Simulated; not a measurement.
# NbTe (P-6m2): settings compared, part 3 of 3

The steps go on from the part before.

**5. Relaxation of cell and atoms, PBEsol+D3(BJ)-ATM**

File input.yaml:

```yaml
crystal:
  lattice:
    - [3.7029743866, 0.0, 0.0]
    - [-1.8514871933, 3.2068698884, 0.0]
    - [0.0, 0.0, 3.694211]
  atoms:
    - { symbol: Te, position: [0.6666666667, 0.3333333333, 0.0] }
    - { symbol: Nb, position: [0.0, 0.0, 0.5] }
hamiltonian:
  xc: pbesol
  pseudopotentials: { kind: paw }
  dispersion: d3bjatm
kpoints:
  mp_grid: { grid: [8, 8, 7] }
scf:
  occupations: { method: fermi_dirac, width: 0.05 }
output:
  forces: true
  stress: true
  eigenvalues: true
  write_density: true
  write_potential: true
  elf: true
  volumetric_format: npy
relax:
  f_tol: 0.01
  max_steps: 40
  cell: { stress_tol: 0.05 }
```

Potentials or basis: built-in PAW.

Started as:

```console
$ dft run input.yaml --threads 2 --pin off --max-ram 5632MiB --backend cpu --events-out ev --progress --plain --runs-dir out
```

The program printed:

```text
Warning: RAYON_NUM_THREADS=2 ignored (pool sized by the plan → 2); use --threads N
Engine: dft, aarch64-unknown-linux-gnu
Pseudopotentials: kind: paw
Pseudopotential: Te, paw, valence charge 16, recommended cutoff 420 eV (normal), Te.paw
Pseudopotential: Nb, paw, valence charge 13, recommended cutoff 420 eV (normal), Nb.paw
Functional definition: PBEsol
  exchange = pbesol_x
  correlation = pbesol_c
Crystal: 2 atoms, lattice volume = 43.869 Å³
Basis set: ecut = 420 eV, 865 PW (Γ), exchange–correlation on 50×50×50 points (8 copies of the dense FFT grid, shifted against one another)
Bands: 19, of which v1, the nominal top of the filled ones, is band 15 counted from 1 (14 counted from 0)
Symmetry: 12 space group operations
Space group: P-6m2 (ITA 187), of the structure as read, at distance tolerance 3.5e-5 Å
k-points: 40 of 448 (time reversal used)
Non-local potential: Te, projectors of the file, l = 0: 2, l = 1: 2, l = 2: 2, l = 3: 2
Non-local potential: Nb, projectors of the file, l = 0: 3, l = 1: 2, l = 2: 2, l = 3: 1
PAW form: soft (Blöchl's): semilocal exchange-correlation on the pseudo side does not see the compensation charge
PAW frozen core: Te, regenerated for the run's functional, and the local potential with it (the file was generated under x = pbe(κ = 0.804, μ = 0.2195149727645171), c = pbe(β = 0.06672455060314922))
PAW frozen core: Nb, regenerated for the run's functional, and the local potential with it (the file was generated under x = pbe(κ = 0.804, μ = 0.2195149727645171), c = pbe(β = 0.06672455060314922))
PAW one-centre angular grid: Te, 590 points (default); XC on 64 Gauss nodes
PAW one-centre angular grid: Nb, 590 points (default); XC on 64 Gauss nodes
Initial density: superposition of atomic densities (neutral atoms: chi_scale 0, normalization atom), corrected by the library's trained network
Initial wavefunctions: pseudopotential atomic-orbital guess
Functional: x = pbesol(κ = 0.804, μ = 0.12345679012345678), c = pbesol(β = 0.046)
SCF iter   1: F=—  HF=-11398.514767 eV  |F-HF|=—  |Δ(HF+E_count)|=         —  Δρ=7.33e-3  dr2=1.12e-2  ethr=1.77e-3  ⟨swp⟩=6.0  Hψ=3929  notcnv=0
preconditioner: auto → none  [metal: Δε(μ)=0.062 eV  Ē_g=7.578 eV  σ=0.050 eV  W_gap=0.28  n_scr=8 (ndim 8)  ℏωp=18.6 eV  f_vac=0.000  D(μ)=1.34/eV (n_scr^D=8)  sad-step TF]
SCF iter   2: F=—  HF=-11398.513486 eV  |F-HF|=—  |Δ(HF+E_count)|=   1.28e-3  Δρ=4.33e-3  dr2=4.57e-3  ethr=3.86e-5  ⟨swp⟩=1.3  Hψ=1102  notcnv=0
SCF iter   3: F=—  HF=-11398.513001 eV  |F-HF|=—  |Δ(HF+E_count)|=   4.85e-4  Δρ=2.92e-4  dr2=1.98e-5  ethr=1.57e-5  ⟨swp⟩=2.2  Hψ=1027  notcnv=0
[... 77 lines left out ...]
SCF converged after 6 iterations
Free energy (F): -11398.614705 eV
Harris-Foulkes:  -11398.614705 eV  (|F-HF|=3.64e-12)
Internal energy: -11398.606032 eV  (E = F + TS)
E sigma→0 (E₀):  -11398.610369 eV
Entropy (-TS):   -0.008673 eV (-4.336 meV/atom)
Fermi energy:    17.310844 eV
--- Per-component energies (eV) ---
  E_band       = -240.030968
  E_kinetic    = 580.221049
  E_local      = -1609.914901  (includes V_loc(G=0)·N_el)
  E_nonlocal   = -183.908556
  E_hartree    = 892.146112
  E_xc         = -299.634477
  E_vxc        = -319.229985  (∫ρ·V_xc dr)
  E_paw        = -7604.475625  (= ΣΔE_a)
  E_vpaw       = -491.490598  (= ΣTr[D̂ρ^β])
  E_aug_tail   = -0.000203  (compensation charges beyond the density's cutoff)
  E_ewald      = -3172.363355
  E_disp       = -1.239601  (pairwise vdW)
  E_core_change = 0.563524  (= ΣΔE_core)
  E_smearing   = -0.008673  (= −TS)
  E_closure    = 0.000000  (closes the sum)
  Σ components = -11398.614705   (vs F -11398.614705, Δ=0.00e0)
--- Forces (eV/Å), atoms counted from 1 ---
  atom   1  Te     0.00000000    -0.00000000     0.00000000
  atom   2  Nb    -0.00000000    -0.00000000     0.00000000
  max |Σ_I F_I| component: 1.11e-16 eV/Å
--- Stress (GPa, compression-positive) ---
       -0.009052       0.000000      -0.000000
        0.000000      -0.009052      -0.000000
       -0.000000      -0.000000       0.015081
  P = ⅓ Tr σ = -0.0010 GPa (-0.010 kbar)
--- Band table (eV; the first three rows and the last of 40) ---
  k-point 0: bands = ["-38.0781", "-20.8216", "-20.8216", "-20.8087", "-20.8087", "-20.8079", "-14.3596", "-14.1041", "-14.1041", "2.5109", "13.9084", "14.1047", "14.1047", "14.7311", "17.4402", "17.4402", "20.0559", "20.0559", "20.7291"]
  k-point 1: bands = ["-38.0769", "-20.8212", "-20.8212", "-20.8102", "-20.8102", "-20.8052", "-14.3872", "-14.1015", "-14.1015", "2.7325", "12.6077", "14.2286", "14.2286", "15.5287", "16.9892", "16.9892", "20.3017", "20.3017", "21.1822"]
  k-point 2: bands = ["-38.0740", "-20.8201", "-20.8201", "-20.8136", "-20.8136", "-20.7988", "-14.4484", "-14.0954", "-14.0954", "3.3082", "10.8039", "14.5072", "14.5072", "16.3936", "16.3936", "16.5942", "19.9882", "19.9882", "21.9506"]
  k-point 39: bands = ["-38.0572", "-20.8275", "-20.8175", "-20.8121", "-20.8051", "-20.7831", "-14.4232", "-14.2488", "-14.1794", "4.9162", "10.6299", "11.3693", "12.5001", "15.8952", "18.5032", "19.2778", "19.8335", "20.0592", "21.0310"]
--- Relaxed structure (5 steps of the walk, 5 accepted, 1 SCFs on fresh bases) ---
  F+E_penalty+E_count = -11398.61470512 eV   max|allowed force component| = 1.850e-17 eV/Å   (the final SCF, on the basis selected at the relaxed cell)
  cell:  # Å, volume = 40.5696 Å³
    - [3.57880394329701, 0.0, 0.0]
    - [-1.789401971648505, 3.0993351300591345, 0.0]
    - [0.0, 0.0, 3.6575827848107356]
  atoms:
    - { symbol: Te, position: [0.6666666666666666, 0.33333333333333326, 0.0] }
    - { symbol: Nb, position: [-2.7755575615628914e-17, -4.4842096557146866e-33, 0.5000000000000001] }
```

v_z.tsv:

```text
# z_ang	v_es[eV]	v_tot[eV]
# format = dft-planar-average/11
# xc	pbesol
# density_cutoff_ev	1680
# datasets	Te=:simpson_from_first_knot:soft:shift=-1325009	Nb=:simpson_from_first_knot:soft:shift=-741135
# lattice	3.578803943	0.000000000	0.000000000
# lattice	-1.789401972	3.099335130	0.000000000
# lattice	0.000000000	0.000000000	3.657582785
# sites	2
# site	52	1.789401972	1.033111710	0.000000000
# site	41	-0.000000000	-0.000000000	1.828791392
0.000000	1.610009e1	3.749132e0
0.146303	1.550784e1	3.216171e0
0.292607	1.404708e1	1.943356e0
0.438910	1.245486e1	6.555721e-1
0.585213	1.139945e1	-3.030418e-2
0.731517	1.117201e1	5.237280e-2
0.877820	1.142418e1	4.035644e-1
1.024123	1.122965e1	6.916598e-2
1.170426	9.843200e0	-1.639720e0
1.316730	7.584460e0	-4.304512e0
1.463033	5.200364e0	-7.066949e0
1.609336	3.244148e0	-9.295008e0
1.755640	2.145616e0	-1.052987e1
1.901943	2.145616e0	-1.052987e1
2.048246	3.244148e0	-9.295008e0
2.194550	5.200364e0	-7.066949e0
2.340853	7.584460e0	-4.304512e0
2.487156	9.843200e0	-1.639720e0
2.633460	1.122965e1	6.916598e-2
2.779763	1.142418e1	4.035644e-1
2.926066	1.117201e1	5.237280e-2
3.072370	1.139945e1	-3.030418e-2
3.218673	1.245486e1	6.555721e-1
3.364976	1.404708e1	1.943356e0
3.511279	1.550784e1	3.216171e0
```

It took 13 s on 2 threads of Arm Neoverse V1, shared host; peak memory 0.36 GiB.

Results:

- Free energy: -11398.6147 eV
- Relaxed volume: 20.28 Å³/atom
- Relaxed cell: a = 3.579 Å, b = 3.579 Å, c = 3.658 Å, α = 90.00°, β = 90.00°, γ = 120.00°
- Space group after relaxing (to 0.05 Å): P-6m2 (No. 187)
- Energy gained by relaxing: 50.9 meV/atom
- Ionic steps: 6
- Pressure after relaxing: 0.0 GPa
- Band gap on the k mesh: none (metal or under the smearing width)

The path:
```
step  energy change (eV)  largest force (eV/Å)  volume (Å³)
   1              0.0000                0.0000        43.87
   2             -0.0100                0.0000        38.02
   3             -0.0997                0.0000        40.85
   4             -0.1019                0.0000        40.70
   5             -0.1024                0.0000        40.57
   6             -0.1017                0.0000        40.57
```

Final structure:
```
Te Nb
1.0
     3.57880    0.00000    0.00000
    -1.78940    3.09934    0.00000
     0.00000    0.00000    3.65758
Te Nb
1 1
Direct
  0.66667 0.33333 0.00000
  0.00000 0.00000 0.50000
```

Levels at points of the mesh, in eV from the Fermi level:
| k point | band 13 | band 14 | band 15 | band 16 | band 17 | band 18 |
| --- | --- | --- | --- | --- | --- | --- |
| (0.00, 0.00, 0.00) | -3.21 | -2.58 | 0.13 | 0.13 | 2.75 | 2.75 |
| (0.00, -0.50, 0.00) | -2.98 | -2.53 | -0.25 | 1.44 | 1.83 | 3.19 |

Caveat: the plane-wave basis is chosen anew once the cell has moved, so the energies of steps on either side of that aren't comparable; pairwise dispersion overbinds metals, which lowers pressure and volume; the PAW data sets come from PBE, with cores solved anew for the run's functional, which leaves a small shift of forces and pressure. The run has no spin-orbit coupling, so splittings on Te are missing.

**6. Relaxation of cell and atoms, PBEsol+D4**

Edit input.yaml of step 5 so:

```diff
@@ -11,3 +11,3 @@
   pseudopotentials: { kind: paw }
-  dispersion: d3bjatm
+  dispersion: d4
 kpoints:
@@ -20,6 +20,2 @@
   eigenvalues: true
-  write_density: true
-  write_potential: true
-  elf: true
-  volumetric_format: npy
 relax:
```

Potentials or basis: built-in PAW.

Started as:

```console
$ dft run input.yaml --threads 2 --pin off --max-ram 5632MiB --backend cpu --events-out ev --progress --plain --runs-dir out
```

Wall time 12 s (2 threads of Arm Neoverse V1, shared host); peak memory 0.35 GiB.

Results (log left out):

- Free energy: -11397.9776 eV
- Relaxed volume: 20.63 Å³/atom
- Relaxed cell: a = 3.606 Å, b = 3.606 Å, c = 3.664 Å, α = 90.00°, β = 90.00°, γ = 120.00°
- Space group after relaxing (to 0.05 Å): P-6m2 (No. 187)
- Energy gained by relaxing: 30.7 meV/atom
- Ionic steps: 5
- Pressure after relaxing: 0.0 GPa
- Band gap on the k mesh: none (metal or under the smearing width)

Step by step:
| step | energy change (eV) | largest force (eV/Å) | volume (Å³) |
| --- | --- | --- | --- |
| 1 | 0.0000 | 0.0000 | 43.87 |
| 2 | -0.0601 | 0.0000 | 41.65 |
| 3 | -0.0619 | 0.0000 | 41.21 |
| 4 | -0.0619 | 0.0000 | 41.26 |
| 5 | -0.0614 | 0.0000 | 41.26 |

Final structure:
```
Te Nb
1.0
     3.60605    0.00000    0.00000
    -1.80302    3.12293    0.00000
     0.00000    0.00000    3.66418
Te Nb
1 1
Direct
  0.66667 0.33333 0.00000
  0.00000 0.00000 0.50000
```

Levels at points of the mesh, in eV from the Fermi level:
```csv
k point,band 11,band 12,band 13,band 14,band 15,band 16,band 17,band 18,band 19
"(0.00, 0.00, 0.00)",-3.32,-3.20,-3.20,-2.53,0.13,0.13,2.67,2.67,3.28
"(0.00, -0.50, 0.00)",-7.59,-4.16,-2.91,-2.55,-0.24,1.39,1.75,3.16,3.98
```

Caveat: the plane-wave basis is chosen anew once the cell has moved, so the energies of steps on either side of that aren't comparable; pairwise dispersion overbinds metals, which lowers pressure and volume; the PAW data sets come from PBE, with cores solved anew for the run's functional, which leaves a small shift of forces and pressure.

**7. Summary**

```csv
level,cell,target pressure (GPa),gap on the mesh (eV),pressure (GPa),relaxed volume (Å³/atom)
PBEsol,relaxed to 30 GPa,30,none,30.0,-
PBEsol,relaxed,-,none,0.0,20.96
PBEsol+D3(BJ),relaxed,-,none,0.0,20.15
PBEsol+D3(BJ)-ATM,relaxed,-,none,0.0,20.28
PBEsol+D4,relaxed,-,none,0.0,20.63
```

Alike in all rows: task relaxation of cell and atoms; potentials or basis built-in PAW; no spin polarisation; k mesh 8 × 8 × 7; cutoff (eV) 420; smearing fermi-dirac 0.05 eV.

Caveats: the plane-wave basis is chosen anew once the cell has moved, so the energies of steps on either side of that aren't comparable; the PAW data sets come from PBE, with cores solved anew for the run's functional, which leaves a small shift of forces and pressure; pairwise dispersion overbinds metals, which lowers pressure and volume (some runs); the volume moved by over 15 % (some runs).

Total energies depend on the potentials used, so only differences within one code and one set of settings carry meaning.
